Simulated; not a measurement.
# TiO2: starts and ends of a spin-polarised SCF

Wanted: the lowest electronic state of TiO2 in this cell. One SCF may end in a higher state, so several starts are tried. The cell (6 atoms) is TiO2 in the deposited crystal structure (space group I4_1/amd). Source: COD entry 9015929.

Computed with an electronic-structure code (DFT PBE+U, PAW, plane waves, scalar-relativistic; U − J = 3 eV on Ti d, unless a step's input says otherwise).

## (1) The structure to begin with

It takes space group I4_1/amd (No. 141, tetragonal). Conventional cell: a = 3.784 Å, b = 3.784 Å, c = 9.514 Å, α = 90.00°, β = 90.00°, γ = 90.00°. Ti (site symmetry -4m2) is surrounded by 6 O at 1.93 to 1.98 Å. Around O (site symmetry 2mm) lie 3 Ti at 1.93 to 1.98 Å.

As a file:

```cif
data_structure
_symmetry_space_group_name_H-M 'I4_1/amd:1'
_symmetry_Int_Tables_number 141
_cell_length_a 3.7845
_cell_length_b 3.7845
_cell_length_c 9.5143
_cell_angle_alpha 90.000
_cell_angle_beta 90.000
_cell_angle_gamma 90.000
_cell_volume 136.27
loop_
_atom_site_label
_atom_site_type_symbol
_atom_site_symmetry_multiplicity
_atom_site_Wyckoff_symbol
_atom_site_fract_x
_atom_site_fract_y
_atom_site_fract_z
_atom_site_occupancy
Ti1 Ti 4 a 0.00000 0.00000 0.00000 1
O1 O 8 e 0.00000 0.00000 0.20806 1
```

Labels such as O6 number the atoms in the order of the input file.

The first starts: parallel moments, plain SCF; opposed moments +-, plain SCF; no spin polarisation; spin on, no moments given (the program may seed its own), plain SCF. Further starts follow from what these give.

A plain SCF has the search for lower states switched off and ends at the first converged state. Ends within 0.2 meV/atom and 0.1 μB count as one state.

Moments by site are taken inside atomic spheres; the rest lies between them.

## (2) Parallel moments, plain SCF

Input file input.yaml:

```yaml
crystal:
  lattice:
    - [-1.89225, 1.89225, 4.75715]
    - [1.89225, -1.89225, 4.75715]
    - [1.89225, 1.89225, -4.75715]
  atoms:
    - { symbol: Ti, position: [0.0, 0.0, 0.0], spin: 1.0 }
    - { symbol: Ti, position: [0.75, 0.25, 0.5], spin: 1.0 }
    - { symbol: O, position: [0.20806, 0.20806, 0.0] }
    - { symbol: O, position: [0.95806, 0.45806, 0.5] }
    - { symbol: O, position: [0.54194, 0.04194, 0.5] }
    - { symbol: O, position: [0.79194, 0.79194, 0.0] }
magnetization:
  spin_polarized: true
hamiltonian:
  xc: pbe
  pseudopotentials: { kind: paw }
  hubbard: { sites: [{ species: Ti, l: d, u_eff: 3.0 }] }
basis:
  ecutwfc: 420
kpoints:
  mp_grid: { grid: [5, 5, 7] }
scf:
  occupations: { method: gaussian, width: 0.05 }
  lower_state_search: "off"
output:
  forces: true
  stress: true
```

The program printed:

```text
Warning: crystal.symmetry: narrowed to the stabiliser of the k-point mesh — unitary ops 16 → 4; excluded 12 operations that carry a point of the 5×5×7 mesh (shift [0, 0, 0]) off the mesh (the run samples exactly the mesh kpoints.mp_grid names, as under crystal.symmetry.detect: false, and its converged state has the mesh's symmetry, not the crystal's; ε∞, the Born charges and the force constants of a linear response (`dielectric:` by the response, `phonons.method: dfpt`) are averaged over those of the crystal's operations that the state keeps within a tolerance, where `mesh_tensors`, `unaveraged_element` or `gamma_mean_max_change_ev_ang2` stands beside them; a row that `dielectric.field_direction` solves alone is averaged likewise, with nothing beside; a Γ-centred mesh of equal divisions is mapped onto itself by every operation and keeps the whole group, as does a half-shifted one under kpoints.further_shifts: images)
basis.fft_grid_basis auto: the FFT boxes are laid along the combinations [[1, 0, 1], [0, 1, 1], [0, 0, 1]] of the cell's own vectors, 3.784, 3.784 and 5.458 Å long. The dense box has 27×27×40 points. Along the cell's own vectors, as sized, it would have 40×40×40, 2.19 times as many. [...]
Ti: projections on atomic orbitals take those of the free atom [Ne] 3s2 3p6 3d2 4s2, of charge +0.00 (hamiltonian.pseudopotentials.projection_atoms); the dataset's partial waves leave at most 4.1e-7 of an orbital's norm unspanned inside its sphere
O: projections on atomic orbitals take those of the free atom [He] 2s2 2p4, of charge +0.00 (hamiltonian.pseudopotentials.projection_atoms); the dataset's partial waves leave at most 1.9e-8 of an orbital's norm unspanned inside its sphere
Engine: dft, aarch64-unknown-linux-gnu
Pseudopotentials: kind: paw
Pseudopotential: Ti, paw, valence charge 12, recommended cutoff 420 eV (normal), Ti.paw
Pseudopotential: O, paw, valence charge 6, recommended cutoff 420 eV (normal), O.paw
Functional definition: PBE
  parameter kappa = 0.804
  parameter beta = 0.06672455060314922
  exchange = pbe_x(kappa = kappa, mu = beta*pi^2/3)
  correlation = pbe_c(beta = beta)
Crystal: 6 atoms, lattice volume = 68.134 Å³
Basis set: ecut = 420 eV, 1315 PW (Γ), FFT grids on a1+a3, a2+a3, a3, exchange–correlation on 54×54×80 points (8 copies of the dense FFT grid, shifted against one another)
Bands: 31, of which v1, the nominal top of the filled ones, is band 24 counted from 1 (23 counted from 0)
Symmetry: 4 space group operations
k-points: 54 of 175
Non-local potential: Ti, projectors of the file, l = 0: 3, l = 1: 2, l = 2: 3, l = 3: 1
Non-local potential: O, projectors of the file, l = 0: 2, l = 1: 2, l = 2: 1
PAW form: soft (Blöchl's): semilocal exchange-correlation on the pseudo side does not see the compensation charge
PAW one-centre angular grid: Ti, 590 points (default); XC on 64 Gauss nodes
PAW one-centre angular grid: O, 110 points (default); XC on 64 Gauss nodes
Initial density: superposition of atomic densities (chi_scale 0.1, normalization cell, long waves kept (reshape's long-wave potential 0.00 eV rms))
Starting moments: Σ|m| = 2 μB on 2 of 6 sites
Initial wavefunctions: pseudopotential atomic-orbital guess
Functional: x = pbe(κ = 0.804, μ = 0.2195149727645171), c = pbe(β = 0.06672455060314922)
SCF iter   1: F=—  HF=-7272.612367 eV  |F-HF|=—  |Δ(HF+E_count)|=         —  Δρ=6.29e-2 (↑6.29e-2 ↓5.65e-2)  dr2=5.19e0  dr2_m=1.11e0  M=0.000 μB ∫|m|=0.651 μB  β_m=0.30  ethr=3.10e-3  ⟨swp⟩=5.8  Hψ=13543  notcnv=0
preconditioner: auto → none  [insulator: Δε(μ)=2.541 eV  Ē_g=10.763 eV  σ=0.050 eV  W_gap=1.00  n_scr=14 (ndim 8)  ℏωp=25.4 eV  f_vac=0.000  D(μ)=0.00/eV (n_scr^D=0)  ε∞_Penn≈6.6]
SCF iter   2: F=—  HF=-7272.070378 eV  |F-HF|=—  |Δ(HF+E_count)|=   5.42e-1  Δρ=4.32e-2 (↑2.93e-2 ↓4.32e-2)  dr2=1.12e0  dr2_m=5.05e-1  M=0.000 μB ∫|m|=0.737 μB  β_m=0.30  ethr=3.10e-3  ⟨swp⟩=2.2  Hψ=6558  notcnv=0  defer=118
SCF iter   3: F=—  HF=-7272.130593 eV  |F-HF|=—  |Δ(HF+E_count)|=   6.02e-2  Δρ=2.67e-2 (↑2.67e-2 ↓2.49e-2)  dr2=3.50e-1  dr2_m=3.10e-1  M=0.000 μB ∫|m|=0.526 μB  β_m=0.30  ethr=2.34e-3  ⟨swp⟩=2.1  Hψ=5131  notcnv=0  defer=118
SCF iter   4: F=—  HF=-7272.266311 eV  |F-HF|=—  |Δ(HF+E_count)|=   1.36e-1  Δρ=1.81e-2 (↑1.81e-2 ↓1.69e-2)  dr2=2.87e-2  dr2_m=1.73e-1  M=0.000 μB ∫|m|=0.436 μB  β_m=0.30  ethr=7.30e-4  ⟨swp⟩=2.3  Hψ=5913  notcnv=0  defer=108
SCF iter   5: F=—  HF=-7272.331012 eV  |F-HF|=—  |Δ(HF+E_count)|=   6.47e-2  Δρ=1.27e-2 (↑1.27e-2 ↓1.25e-2)  dr2=1.30e-3  dr2_m=9.90e-2  M=0.000 μB ∫|m|=0.357 μB  β_m=0.30  ethr=5.99e-5  ⟨swp⟩=2.4  Hψ=6047  notcnv=0  defer=108
SCF iter   6: F=—  HF=-7272.362168 eV  |F-HF|=—  |Δ(HF+E_count)|=   3.12e-2  Δρ=9.76e-3 (↑9.48e-3 ↓9.76e-3)  dr2=2.99e-4  dr2_m=5.76e-2  M=0.000 μB ∫|m|=0.295 μB  β_m=0.30  ethr=2.71e-6  ⟨swp⟩=2.4  Hψ=5495  notcnv=0  defer=108
SCF iter   7: F=—  HF=-7272.380170 eV  |F-HF|=—  |Δ(HF+E_count)|=   1.80e-2  Δρ=7.45e-3 (↑7.45e-3 ↓7.38e-3)  dr2=1.80e-5  dr2_m=3.44e-2  M=0.000 μB ∫|m|=0.242 μB  β_m=0.30  ethr=6.24e-7  ⟨swp⟩=2.6  Hψ=6205  notcnv=0  defer=108
Mixer restart at iter 7: flushing history
spin-set hold released at iteration 7 (site moments contracting): the magnetisation degrees of freedom join the quasi-Newton model from the next iteration; the mixer history was flushed
SCF iter   8: F=—  HF=-7272.390849 eV  |F-HF|=—  |Δ(HF+E_count)|=   1.07e-2  Δρ=5.78e-3 (↑5.78e-3 ↓5.78e-3)  dr2=9.96e-6  dr2_m=2.09e-2  M=0.000 μB ∫|m|=0.200 μB  β_m=0.64  ethr=3.75e-8  ⟨swp⟩=3.0  Hψ=6626  notcnv=0  defer=108
SCF iter   9: F=—  HF=-7272.407768 eV  |F-HF|=—  |Δ(HF+E_count)|=   1.69e-2  Δρ=1.18e-3 (↑1.18e-3 ↓9.20e-4)  dr2=6.88e-5  dr2_m=6.83e-4  M=0.000 μB ∫|m|=0.040 μB  β_m=0.82  ethr=2.07e-8  ⟨swp⟩=4.7  Hψ=10101  notcnv=0  defer=108
SCF iter  10: F=—  HF=-7272.408642 eV  |F-HF|=—  |Δ(HF+E_count)|=   8.74e-4  Δρ=1.05e-3 (↑7.21e-4 ↓1.05e-3)  dr2=2.14e-3  dr2_m=2.33e-5  M=0.000 μB ∫|m|=0.008 μB  β_m=0.57  ethr=2.07e-8  ⟨swp⟩=3.8  Hψ=7971  notcnv=0  defer=108  recentre
SCF iter  11: F=—  HF=-7272.408246 eV  |F-HF|=—  |Δ(HF+E_count)|=   3.96e-4  Δρ=2.93e-4 (↑2.93e-4 ↓1.19e-4)  dr2=8.05e-5  dr2_m=1.23e-5  M=0.000 μB ∫|m|=0.005 μB  β_m=0.52  ethr=2.07e-8  ⟨swp⟩=3.5  Hψ=7824  notcnv=0  defer=108
SCF iter  12: F=—  HF=-7272.408239 eV  |F-HF|=—  |Δ(HF+E_count)|=   6.40e-6  Δρ=3.14e-5 (↑2.76e-5 ↓3.14e-5)  dr2=2.04e-7  dr2_m=3.42e-7  M=0.000 μB ∫|m|=0.001 μB  β_m=0.76  ethr=2.07e-8  ⟨swp⟩=3.0  Hψ=6908  notcnv=0  defer=108
iter 13 did not close the SCF: its close was put off for a magnetic moment that had not settled (scf_convergence_deferred on its scf_iter line)
SCF iter  13: F=-7272.408240 eV  HF=-7272.408240 eV  |F-HF|=1.93e-8  |Δ(HF+E_count)|=   6.76e-7  Δρ=5.16e-6 (↑5.16e-6 ↓3.04e-6)  dr2=2.73e-8  dr2_m=3.01e-9  M=0.000 μB ∫|m|=0.000 μB  β_m=0.67  ethr=2.08e-10  ⟨swp⟩=4.1  Hψ=10702  notcnv=0
iter 14 did not close the SCF: its close was put off for a magnetic moment that had not settled (scf_convergence_deferred on its scf_iter line)
SCF iter  14: F=-7272.408240 eV  HF=-7272.408240 eV  |F-HF|=3.71e-10  |Δ(HF+E_count)|=   6.88e-9  Δρ=1.27e-6 (↑1.27e-6 ↓8.24e-7)  dr2=5.64e-10  dr2_m=5.27e-10  M=0.000 μB ∫|m|=0.000 μB  β_m=0.80  ethr=5.68e-11  ⟨swp⟩=2.0  Hψ=11134  notcnv=0
iter 15 did not close the SCF: its close was put off for a magnetic moment that had not settled (scf_convergence_deferred on its scf_iter line)
SCF iter  15: F=-7272.408240 eV  HF=-7272.408240 eV  |F-HF|=6.37e-11  |Δ(HF+E_count)|=  7.73e-10  Δρ=3.67e-7 (↑3.67e-7 ↓2.22e-7)  dr2=1.51e-11  dr2_m=5.20e-11  M=0.000 μB ∫|m|=0.000 μB  β_m=0.90  ethr=1.17e-12  ⟨swp⟩=1.0  Hψ=8722  notcnv=0
SCF iter  16: F=-7272.408240 eV  HF=-7272.408240 eV  |F-HF|=2.73e-12  |Δ(HF+E_count)|=  9.00e-11  Δρ=3.98e-8 (↑3.98e-8 ↓2.94e-8)  dr2=3.51e-13  dr2_m=6.63e-13  M=0.000 μB ∫|m|=0.000 μB  ethr=1.00e-12  ⟨swp⟩=1.0  Hψ=7769  notcnv=0
WARN: the starting moments were not kept: the SCF closed with an absolute magnetisation of 9.7e-7 μB, where they sum to 2 μB in size (2 sites). That is at most 0.1 of that sum. Measured as dr2_m measures the in/out step, that magnetisation stands 1.5e-13 eV from none, at or under the dr2_threshold of 1.0e-7 eV: it is no larger than a step whose dr2_m would equal this threshold. The system may hold no moment; this SCF shows only that its start led to no more than that. To try another start: raise the starting moments (crystal.atoms[].spin, magnetization.per_species, magnetization.initial_magnetization, or on a non-collinear deck that types none of these the spinor_matrix: blocks that start its atoms; where the total moment is fixed, keep their sum and leave initial_magnetization as it is; typed ones take the place of any that the run laid by itself, positive ones on a crystal's lanthanoids without a Hubbard term where scf.initial_density.shell_occupations: [] is typed) or, if the notice of its spin-set hold's release reads "site moments contracting" or "site moments show no strong build", lengthen the hold (scf.mixing.spin_hold: { on: { confirm: 4 } }). Each may lead to a state that holds a moment. A second SCF, from the converged charge density, with the starting moments and any scf.initial_density.shell_occupations laid on it anew, would have followed, and was not run: the deck does not ask for one (magnetization.retry_lost_moments is false, the default). To let it run, set magnetization.retry_lost_moments: true and run the deck again, where that key's refused combinations let it; where memory then withholds it, that run's warning says so.
SCF 1 converged in 16 iterations: F = -7272.408240 eV  dr2 = 3.51e-13
SCF converged after 16 iterations
Magnetization: 0.0000 μB (24.0000 up, 24.0000 down)
Absolute magnetization: 0.0000 μB (∫|ρ↑−ρ↓|, with the PAW one-centre terms)
Spin contamination: 0.0000 ħ² per cell (⟨S²⟩ above its minimum at these occupations)
Per-site moments (μB) at R_I (Å): [(-1.358181095169035e-8, 0.7977194148083705), (-1.3581810905008312e-8, 0.7977194148083705), (3.695457642522404e-8, 0.7977194148083705), (3.6954576417991224e-8, 0.7977194148083705), (3.695457640064656e-8, 0.7977194148083705), (3.695457634655195e-8, 0.7977194148083706)]
Free energy (F): -7272.408240 eV
Harris-Foulkes:  -7272.408240 eV  (|F-HF|=2.73e-12)
Internal energy: -7272.408240 eV  (E = F + TS)
E sigma→0 (E₀):  -7272.408240 eV
Fermi energy:    8.813749 eV
--- Per-component energies (eV) ---
  E_band       = -456.419352
  E_kinetic    = 1249.056899
  E_local      = -3564.503071  (includes V_loc(G=0)·N_el)
  E_nonlocal   = 194.531029
  E_hartree    = 1380.348119
  E_xc         = -493.578537
  E_vxc        = -625.081621  (∫ρ·V_xc dr)
  E_hubbard    = 4.943990  (on-site DFT+U / exact-exchange correction)
  E_vhub       = 3.435180  (the Hubbard potential's part of the band-sum identity)
  E_paw        = -2721.359561  (= ΣΔE_a)
  E_vpaw       = -474.564136  (= ΣTr[D̂ρ^β])
  E_aug_tail   = 0.010118  (compensation charges beyond the density's cutoff)
  E_ewald      = -3321.857224
  E_smearing   = -0.000000  (= −TS)
  E_closure    = -0.000000  (closes the sum)
  Σ components = -7272.408240   (vs F -7272.408240, Δ=0.00e0)
--- Forces (eV/Å), atoms counted from 1 ---
  atom   1  Ti     0.00003363    -0.00003363     0.00000000
  atom   2  Ti    -0.00003363     0.00003363     0.00000000
  atom   3  O      0.00000265    -0.00002100     0.07845871
  atom   4  O     -0.00002100     0.00000265     0.07845871
  atom   5  O     -0.00000265     0.00002100    -0.07845871
  atom   6  O      0.00002100    -0.00000265    -0.07845871
  max |Σ_I F_I| component: 0.00e0 eV/Å
--- Stress (GPa, compression-positive) ---
        7.323465      -0.000668       0.000428
       -0.000668       7.323465       0.000428
        0.000428       0.000428       8.206692
  P = ⅓ Tr σ = 7.6179 GPa (76.179 kbar)
Occupation matrices written to <dir>
```

Wall time 15 s (2 threads of an Arm CPU, shared host); peak memory 0.54 GiB.

The state reached is non-magnetic, a gap of 2.49 eV on the k-mesh.

## (3) Opposed moments +-, plain SCF

Changes to input.yaml since step 2:

```diff
@@ -7,3 +7,3 @@
     - { symbol: Ti, position: [0.0, 0.0, 0.0], spin: 1.0 }
-    - { symbol: Ti, position: [0.75, 0.25, 0.5], spin: 1.0 }
+    - { symbol: Ti, position: [0.75, 0.25, 0.5], spin: -1.0 }
     - { symbol: O, position: [0.20806, 0.20806, 0.0] }
```

The program printed, cut to the lines that bear on the results:

```text
Warning: crystal.symmetry: narrowed to the stabiliser of the k-point mesh — unitary ops 8 → 2, anti-unitary 8 → 2; excluded 12 operations that carry a point of the 5×5×7 mesh (shift [0, 0, 0]) off the mesh (the run samples exactly the mesh kpoints.mp_grid names, as under [...]
[... 15 lines as in an earlier run ...]
Symmetry: 2 space group operations
k-points: 54 of 175 (time reversal used)
[... 6 lines as in an earlier run ...]
Starting moments: Σ|m| = 2 μB on 2 of 6 sites
[... 2 lines as in an earlier run ...]
SCF iter   1: F=—  HF=-7272.640470 eV  |F-HF|=—  |Δ(HF+E_count)|=         —  Δρ=5.83e-2 (↑5.83e-2 ↓5.83e-2)  dr2=5.15e0  dr2_m=1.00e0  M=0.000 μB ∫|m|=0.502 μB  β_m=0.30  ethr=3.10e-3  ⟨swp⟩=5.7  Hψ=13564  notcnv=0
[...]
spin-set hold released at iteration 7 (site moments contracting): the magnetisation degrees of freedom join the quasi-Newton model from the next iteration; the mixer history was flushed
[...]
SCF iter  16: F=-7272.408240 eV  HF=-7272.408240 eV  |F-HF|=1.06e-8  |Δ(HF+E_count)|=   4.18e-9  Δρ=2.09e-6 (↑2.09e-6 ↓1.80e-6)  dr2=1.13e-8  dr2_m=4.52e-11  M=0.000 μB ∫|m|=0.000 μB  ethr=2.42e-12  ⟨swp⟩=1.0  Hψ=9935  notcnv=0
WARN: the starting moments were not kept: the SCF closed with an absolute magnetisation of 6.9e-6 μB, where they sum to 2 μB in size (2 sites). That is at most 0.1 of that sum. Measured as dr2_m measures the in/out step, that magnetisation stands 8.1e-12 eV from none, at or under the [...]
SCF converged after 16 iterations
Magnetization: 0.0000 μB (24.0000 up, 24.0000 down)
Absolute magnetization: 0.0000 μB (∫|ρ↑−ρ↓|, with the PAW one-centre terms)
Spin contamination: 0.0000 ħ² per cell (⟨S²⟩ above its minimum at these occupations)
Per-site moments (μB) at R_I (Å): [(-9.570653125132931e-7, 0.7977194148083705), (9.813793391906791e-7, 0.7977194148083705), (4.282419466707337e-7, 0.7977194148083705), (-4.383953508526039e-7, 0.7977194148083705), (-4.3839535073963e-7, 0.7977194148083705), (4.2824194686913907e-7, [...]
Free energy (F): -7272.408240 eV
[...]
E sigma→0 (E₀):  -7272.408240 eV
Fermi energy:    8.813750 eV
[... 30 lines left out: energy terms, forces, stress ...]
Occupation matrices written to <dir>
```

Wall time 22 s (2 threads of an Arm CPU, shared host); peak memory 0.49 GiB.

This is the state of step 2 again (non-magnetic), after 16 iterations.

## (4) No spin polarisation

Changes to input.yaml since step 3:

```diff
@@ -6,4 +6,4 @@
   atoms:
-    - { symbol: Ti, position: [0.0, 0.0, 0.0], spin: 1.0 }
-    - { symbol: Ti, position: [0.75, 0.25, 0.5], spin: -1.0 }
+    - { symbol: Ti, position: [0.0, 0.0, 0.0] }
+    - { symbol: Ti, position: [0.75, 0.25, 0.5] }
     - { symbol: O, position: [0.20806, 0.20806, 0.0] }
@@ -12,4 +12,2 @@
     - { symbol: O, position: [0.79194, 0.79194, 0.0] }
-magnetization:
-  spin_polarized: true
 hamiltonian:
```

The program printed, cut to the lines that bear on the results:

```text
[... 15 lines as in an earlier run ...]
Bands: 30, of which v1, the nominal top of the filled ones, is band 24 counted from 1 (23 counted from 0)
[... 7 lines as in an earlier run ...]
[...]
[... 2 lines as in an earlier run ...]
SCF iter   1: F=—  HF=-7273.208509 eV  |F-HF|=—  |Δ(HF+E_count)|=         —  Δρ=8.61e-2  dr2=5.32e0  ethr=3.10e-3  ⟨swp⟩=4.8  Hψ=6436  notcnv=0
[...]
SCF iter   8: F=-7272.408240 eV  HF=-7272.408240 eV  |F-HF|=6.84e-9  |Δ(HF+E_count)|=   6.64e-7  Δρ=7.66e-6  dr2=1.74e-8  ethr=2.08e-10  ⟨swp⟩=3.6  Hψ=7062  notcnv=0
[...]
SCF converged after 8 iterations
Free energy (F): -7272.408240 eV
[...]
E sigma→0 (E₀):  -7272.408240 eV
Fermi energy:    8.813707 eV
[... 30 lines left out: energy terms, forces, stress ...]
Occupation matrices written to <dir>
```

It took 4.8 s on 2 threads of an Arm CPU, shared host; peak memory 0.46 GiB.

Nothing new: the 8 iterations lead to the state found in step 2 (non-magnetic).

## (5) Spin on, no moments given (the program may seed its own), plain SCF

Changes to input.yaml since step 4:

```diff
@@ -26 +26,3 @@
   stress: true
+magnetization:
+  spin_polarized: true
```

The program printed, cut to the lines that bear on the results:

```text
Warning: crystal.symmetry: narrowed to the stabiliser of the k-point mesh — unitary ops 16 → 4, anti-unitary 16 → 4; excluded 24 operations that carry a point of the 5×5×7 mesh (shift [0, 0, 0]) off the mesh (the run samples exactly the mesh kpoints.mp_grid names, as under [...]
[... 3 lines as in an earlier run ...]
band count auto-derived: 32 (N_el = 48.0; filled up to band 24; 30 by the electrons, moments and atoms)
[... 11 lines as in an earlier run ...]
Bands: 32, of which v1, the nominal top of the filled ones, is band 24 counted from 1 (23 counted from 0)
[... 10 lines as in an earlier run ...]
SCF iter   1: F=—  HF=-7273.208822 eV  |F-HF|=—  |Δ(HF+E_count)|=         —  Δρ=4.30e-2 (↑4.30e-2 ↓4.30e-2)  dr2=5.31e0  dr2_m=0.00e0  M=0.000 μB ∫|m|=0.000 μB  β_m=0.30  ethr=3.10e-3  ⟨swp⟩=6.0  Hψ=6996  notcnv=0
[...]
SCF iter  12: F=-7272.408240 eV  HF=-7272.408240 eV  |F-HF|=7.55e-11  |Δ(HF+E_count)|=   1.85e-8  Δρ=4.55e-7 (↑4.55e-7 ↓4.55e-7)  dr2=1.91e-10  dr2_m=0.00e0  M=0.000 μB ∫|m|=0.000 μB  ethr=1.91e-10  ⟨swp⟩=2.4  Hψ=5248  notcnv=0
[...]
SCF converged after 12 iterations
an eigenvalue changed by more than its tolerance at an iteration that met the thresholds in force, so the SCF went on 1 time: the last check found none over its tolerance
Magnetization: 0.0000 μB (24.0000 up, 24.0000 down)
Absolute magnetization: 0.0000 μB (∫|ρ↑−ρ↓|)
Spin contamination: 0.0000 ħ² per cell (⟨S²⟩ above its minimum at these occupations)
Per-site moments (μB) at R_I (Å): [(0.0, 0.7977194148083705), (0.0, 0.7977194148083705), (0.0, 0.7977194148083705), (0.0, 0.7977194148083705), (0.0, 0.7977194148083705), (0.0, 0.7977194148083706)]
Free energy (F): -7272.408240 eV
[...]
E sigma→0 (E₀):  -7272.408240 eV
Fermi energy:    8.813747 eV
[... 30 lines left out: energy terms, forces, stress ...]
Occupation matrices written to <dir>
```

It took 8.5 s on 2 threads of an Arm CPU, shared host; peak memory 0.54 GiB.

Nothing new: the 12 iterations lead to the state found in step 2 (non-magnetic).

(Part 1 of 2 ends here.)
